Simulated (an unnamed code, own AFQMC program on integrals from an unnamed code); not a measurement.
# AlBr+ (quartet): AFQMC on the coupled-cluster ladder at distance Al1–Br2 = 2.820 Å, cc-pVDZ

Aim: compute AlBr+ (quartet) with auxiliary-field quantum Monte Carlo on the same integrals as coupled cluster, and set the energies side by side.

Computed with the unnamed code, Gaussian basis, and an in-house AFQMC program on its integrals; all values are calculated. Level: cc-pVDZ, frozen cores.

To be run: PBE (unrestricted); r2SCAN (unrestricted); PBE0 (unrestricted); B3LYP (unrestricted); wB97M-V (unrestricted); B2PLYP (unrestricted); CCSD(T) on UHF; CCSDT(Q) on UHF; Phaseless AFQMC, CISD trial on UHF; Phaseless AFQMC, single-determinant trial on UHF; Free-projection AFQMC, CISD trial on UHF.

2 further runs of the same task are left out: 2 that didn't finish. Runs told in other sessions of the task aren't counted.

## (1) The geometry

The geometry derives from a PBE0/def2-TZVP stationary point (not a proven minimum). One bond is set to the value named and the two fragments are kept rigid. No spin-orbit coupling is included. The filled d shell of Br may be among the frozen orbitals whatever the setting's name suggests.

2 atoms, charge 1, spin multiplicity 4.

Atoms are counted from 1 here; the program's logs count them from 0.

Bond lengths: Al1–Br2 2.820 Å.

## (2) PBE (unrestricted)

Input file in.yaml:

```yaml
crystal:
  periodic: [false, false, false]
  atoms:
    - {symbol: Al, position_ang: [0.000000, 0.000000, 0.000000]}
    - {symbol: Br, position_ang: [0.000000, 0.000000, 2.820000]}
basis:
  gaussian: {orbitals: cc-pVDZ}
total_charge: 1
magnetization: {spin_polarized: true, initial_magnetization: 3}
hamiltonian: {xc: {name: PBE}}
output: {orbitals: {seedname: orbitals}}
```

Run with:

```
> dft run in.yaml --threads 1 --pin off --events-out ev --progress --plain --max-ram 1382MiB
```

The program printed:

```text
Functional definition: PBE
  name "PBE"
  cite "Perdew, Burke & Ernzerhof, Phys. Rev. Lett. 77, 3865 (1996) doi:10.1103/PhysRevLett.77.3865"
  parent pbe
  parameter kappa = 0.804
  parameter beta = 0.06672455060314922
  exchange = pbe_x(kappa = kappa, mu = beta*pi^2/3)
  correlation = pbe_c(beta = beta)
497 factors; integrals over basis functions are off by at most 7.7e-4 eV
mean field evaluation 1: about -76614.0393 eV, gradient 1.5e1 eV
mean field evaluation 2: about -76603.3514 eV, gradient 3.2e1 eV
mean field evaluation 4: about -76615.9379 eV, gradient 1.6e0 eV
mean field evaluation 8: about -76615.9591 eV, gradient 1.6e-2 eV
mean field evaluation 16: about -76615.9591 eV, gradient 3.0e-5 eV
mean field evaluation 32: about -76615.8771 eV, gradient 9.4e-7 eV
mean field evaluation 64: about -76615.8906 eV, gradient 2.3e-1 eV
mean field evaluation 96: about -76612.4659 eV, gradient 1.7e0 eV
mean field -76615.95906474 eV, -2815.5845634668 hartree, gradient 2.5e-6 eV, S^2 3.752430; 11 other end points of the search recorded, 0 dependent functions left out
reference -76615.95909771 eV, -2815.5845646785 hartree; 25, 22 occupied and 20, 23 virtual orbitals, 497 factors
Total energy: -76615.95909771 eV, -2815.5845646785 hartree
```

Wall time 6 s (1 thread of Intel Xeon Platinum 8259CL at 2.50GHz (Skylake/Cascade Lake), shared host).

From the report: ⟨S²⟩ of the determinant 3.752 (pure quartet: 3.75).

## (3) r2SCAN (unrestricted)

Edit in.yaml of step 2 so:

```diff
@@ -9,3 +9,2 @@
 magnetization: {spin_polarized: true, initial_magnetization: 3}
-hamiltonian: {xc: {name: PBE}}
-output: {orbitals: {seedname: orbitals}}
+hamiltonian: {xc: {name: r2SCAN}}
```

The command is unchanged.

The program printed (excerpt; [...] marks lines left out):

```text
Functional definition: r2SCAN
  name "r2SCAN"
  cite "Furness, Kaplan, Ning, Perdew & Sun, J. Phys. Chem. Lett. 11, 8208 (2020) doi:10.1021/acs.jpclett.0c02405"
  cite "Furness, Kaplan, Ning, Perdew & Sun, J. Phys. Chem. Lett. 11, 9248 (2020) doi:10.1021/acs.jpclett.0c03077"
  parent r2scan
[...]
497 factors; integrals over basis functions are off by at most 7.7e-4 eV
[...]
mean field -76629.07670287 eV, -2816.0666277769 hartree, gradient 4.7e-6 eV, S^2 3.755523; 10 other end points of the search recorded, 0 dependent functions left out
reference -76629.07671499 eV, -2816.0666282222 hartree; 25, 22 occupied and 20, 23 virtual orbitals, 497 factors
Total energy: -76629.07671499 eV, -2816.0666282222 hartree
```

Wall time 18 s (1 thread of Intel Xeon Platinum 8259CL at 2.50GHz (Skylake/Cascade Lake), shared host).

From the report: ⟨S²⟩ of the determinant 3.756 (pure quartet: 3.75).

## (4) PBE0 (unrestricted)

Edit in.yaml of step 3 so:

```diff
@@ -9,2 +9,3 @@
 magnetization: {spin_polarized: true, initial_magnetization: 3}
-hamiltonian: {xc: {name: r2SCAN}}
+hamiltonian: {xc: {name: PBE0}}
+output: {orbitals: {seedname: orbitals}}
```

Launched as before.

The program printed (excerpt; [...] marks lines left out):

```text
Functional definition: PBE0
  name "PBE0"
  cite "Adamo & Barone, J. Chem. Phys. 110, 6158 (1999) doi:10.1063/1.478522"
  cite "Perdew, Burke & Ernzerhof, Phys. Rev. Lett. 77, 3865 (1996) doi:10.1103/PhysRevLett.77.3865"
  parent pbe
[...]
497 factors; integrals over basis functions are off by at most 7.7e-4 eV
[...]
mean field -76619.02999806 eV, -2815.6974181849 hartree, gradient 1.0e-6 eV, S^2 3.754311; 5 other end points of the search recorded, 0 dependent functions left out
reference -76619.03002212 eV, -2815.6974190691 hartree; 25, 22 occupied and 20, 23 virtual orbitals, 497 factors
Total energy: -76619.03002212 eV, -2815.6974190691 hartree
```

Run time: 4.5 s. Hardware: 1 thread of Intel Xeon Platinum 8259CL at 2.50GHz (Skylake/Cascade Lake), shared host.

From the report: ⟨S²⟩ of the determinant 3.754 (pure quartet: 3.75).

## (5) B3LYP (unrestricted)

Edit in.yaml of step 4 so:

```diff
@@ -9,3 +9,2 @@
 magnetization: {spin_polarized: true, initial_magnetization: 3}
-hamiltonian: {xc: {name: PBE0}}
-output: {orbitals: {seedname: orbitals}}
+hamiltonian: {xc: {name: B3LYP}}
```

Same command.

The program printed (excerpt; [...] marks lines left out):

```text
Functional definition: B3LYP
  name "B3LYP"
  cite "Stephens, Devlin, Chabalowski & Frisch, J. Phys. Chem. 98, 11623 (1994) doi:10.1021/j100096a001"
  cite "Becke, Phys. Rev. A 38, 3098 (1988) doi:10.1103/PhysRevA.38.3098"
  cite "Lee, Yang & Parr, Phys. Rev. B 37, 785 (1988) doi:10.1103/PhysRevB.37.785"
  cite "Vosko, Wilk & Nusair, Can. J. Phys. 58, 1200 (1980) doi:10.1139/p80-159"
[...]
497 factors; integrals over basis functions are off by at most 7.7e-4 eV
[...]
mean field -76631.43243875 eV, -2816.1531994737 hartree, gradient 2.9e-6 eV, S^2 3.753766; 6 other end points of the search recorded, 0 dependent functions left out
reference -76631.43262678 eV, -2816.1532063834 hartree; 25, 22 occupied and 20, 23 virtual orbitals, 497 factors
Total energy: -76631.43262678 eV, -2816.1532063834 hartree
```

It took 6.5 s on 1 thread of Intel Xeon Platinum 8259CL at 2.50GHz (Skylake/Cascade Lake), shared host.

From the report: ⟨S²⟩ of the determinant 3.754 (pure quartet: 3.75).

## (6) wB97M-V (unrestricted)

Edit in.yaml of step 5 so:

```diff
@@ -9,2 +9,3 @@
 magnetization: {spin_polarized: true, initial_magnetization: 3}
-hamiltonian: {xc: {name: B3LYP}}
+hamiltonian: {xc: {name: wB97M-V}}
+output: {orbitals: {seedname: orbitals}}
```

The command is unchanged.

The program printed (excerpt; [...] marks lines left out):

```text
Functional definition: wB97M-V
  name "wB97M-V"
  cite "Mardirossian & Head-Gordon, J. Chem. Phys. 144, 214110 (2016) doi:10.1063/1.4952647"
  cite "Becke, J. Chem. Phys. 107, 8554 (1997) doi:10.1063/1.475007"
  cite "Vydrov & Van Voorhis, J. Chem. Phys. 133, 244103 (2010) doi:10.1063/1.3521275"
  # Of w^i u^j: cxij and so on, Table III.
[...]
  gx(w, u) = 1 - cx + cx01*u + cx10*w
  gss(w, u) = css00 + css04*u^4 + css10*w + css20*w^2 + css43*w^4*u^3
  gos(w, u) = cos00 + cos10*w + (cos20 + cos21*u)*w^2 + (cos60 + cos61*u)*w^6
[...]
      + integral(e_c_pw_mod_opposite_spin*gos(b97_w_opposite, b97_u_opposite)) + vv10(b, c)
497 factors; integrals over basis functions are off by at most 7.7e-4 eV
117 factors; integrals over basis functions are off by at most 1.3e-5 eV
[...]
mean field -76625.67534189 eV, -2815.9416300662 hartree, gradient 8.5e-6 eV, S^2 3.753642; 5 other end points of the search recorded, 0 dependent functions left out
reference -76625.67537361 eV, -2815.9416312320 hartree; 25, 22 occupied and 20, 23 virtual orbitals, 497 factors
Total energy: -76625.67537361 eV, -2815.9416312320 hartree
```

Run time: 17 s. Hardware: 1 thread of Intel Xeon Platinum 8259CL at 2.50GHz (Skylake/Cascade Lake), shared host.

From the report: ⟨S²⟩ of the determinant 3.754 (pure quartet: 3.75).

## (7) B2PLYP (unrestricted)

Edit in.yaml of step 6 so:

```diff
@@ -9,3 +9,3 @@
 magnetization: {spin_polarized: true, initial_magnetization: 3}
-hamiltonian: {xc: {name: wB97M-V}}
-output: {orbitals: {seedname: orbitals}}
+hamiltonian: {xc: {name: B2PLYP}}
+correlation: {electrons: outside_noble_gas}
```

The command is unchanged.

The program printed (excerpt; [...] marks lines left out):

```text
Functional definition: B2PLYP
  name "B2PLYP"
  cite "Grimme, J. Chem. Phys. 124, 034108 (2006) doi:10.1063/1.2148954"
  cite "Becke, Phys. Rev. A 38, 3098 (1988) doi:10.1103/PhysRevA.38.3098"
  cite "Lee, Yang & Parr, Phys. Rev. B 37, 785 (1988) doi:10.1103/PhysRevB.37.785"
[...]
497 factors; integrals over basis functions are off by at most 7.7e-4 eV
[...]
mean field -76614.36860087 eV, -2815.5261149978 hartree, gradient 8.3e-6 eV, S^2 3.756836; 7 other end points of the search recorded, 0 dependent functions left out
19 core orbitals not correlated: weight in the atoms' cores, before any rotation towards them, 1.000 or more for the frozen orbitals, at most 0.000 for the correlated occupied ones
reference -76614.36872193 eV, -2815.5261194465 hartree; 6, 3 occupied and 20, 23 virtual orbitals, 497 factors
second order -3.53478225 eV of doubles, -0.00000000 eV of singles
Total energy: -76615.32311313 eV, -2815.5611926765 hartree
```

It took 4.1 s on 1 thread of Intel Xeon Platinum 8259CL at 2.50GHz (Skylake/Cascade Lake), shared host.

From the report: ⟨S²⟩ of the determinant 3.757 (pure quartet: 3.75).

## (8) CCSD(T) on UHF

Edit in.yaml of step 7 so:

```diff
@@ -9,3 +9,2 @@
 magnetization: {spin_polarized: true, initial_magnetization: 3}
-hamiltonian: {xc: {name: B2PLYP}}
-correlation: {electrons: outside_noble_gas}
+correlation: {method: ccsd_t, electrons: outside_noble_gas, hamiltonian_folder: ham}
```

Launched as before.

The program printed (excerpt; [...] marks lines left out):

```text
Functional definition: HF
  name "HF"
  cite "Fock, Z. Phys. 61, 126 (1930) doi:10.1007/BF01340294"
  parent pbe
[...]
497 factors; integrals over basis functions are off by at most 7.7e-4 eV
[...]
mean field -76571.15852429 eV, -2813.9381739724 hartree, gradient 2.0e-6 eV, S^2 3.759317; 18 other end points of the search recorded, 0 dependent functions left out
determinant -76571.15852429 eV, -2813.9381739724 hartree, with singles and doubles -76574.47890392 eV, -2814.0601956732 hartree
determinant -76571.06970595 eV, -2813.9349099585 hartree, with singles and doubles -76574.39061183 eV, -2814.0569509984 hartree
determinant -76569.87351424 eV, -2813.8909507241 hartree, with singles and doubles -76573.07615221 eV, -2814.0086454984 hartree
determinant -76569.78630536 eV, -2813.8877458568 hartree, with singles and doubles -76573.24211497 eV, -2814.0147445173 hartree
determinant -76568.76070051 eV, -2813.8500555736 hartree, with singles and doubles -76571.98320811 eV, -2813.9684805435 hartree
determinant -76571.15852429 eV, -2813.9381739724 hartree, with singles and doubles -76574.48007909 eV, -2814.0602388597 hartree
determinant -76571.06970595 eV, -2813.9349099585 hartree, with singles and doubles -76574.39140785 eV, -2814.0569802516 hartree
19 core orbitals not correlated: weight in the atoms' cores, before any rotation towards them, 1.000 or more for the frozen orbitals, at most 0.000 for the correlated occupied ones
reference -76571.15852429 eV, -2813.9381739724 hartree; 6, 3 occupied and 20, 23 virtual orbitals, 497 factors
second order -2.80355517 eV of doubles, -0.00000000 eV of singles
cycle   1  -3.32155544 eV  change   -6.5e-7 eV  update   3.1e-6
perturbative correction -0.06183127 eV, -0.0022722573 hartree
Total energy: -76574.54191101 eV, -2814.0625111407 hartree
```

It took 11 s on 1 thread of Intel Xeon Platinum 8259CL at 2.50GHz (Skylake/Cascade Lake), shared host.

From the report: ⟨S²⟩ of the determinant 3.759 (pure quartet: 3.75); correlation -3.3834 eV; T1 0.019; largest double amplitude 0.05.

This run also writes the integrals to the folder ham.

(Part 1 of 2 ends here.)
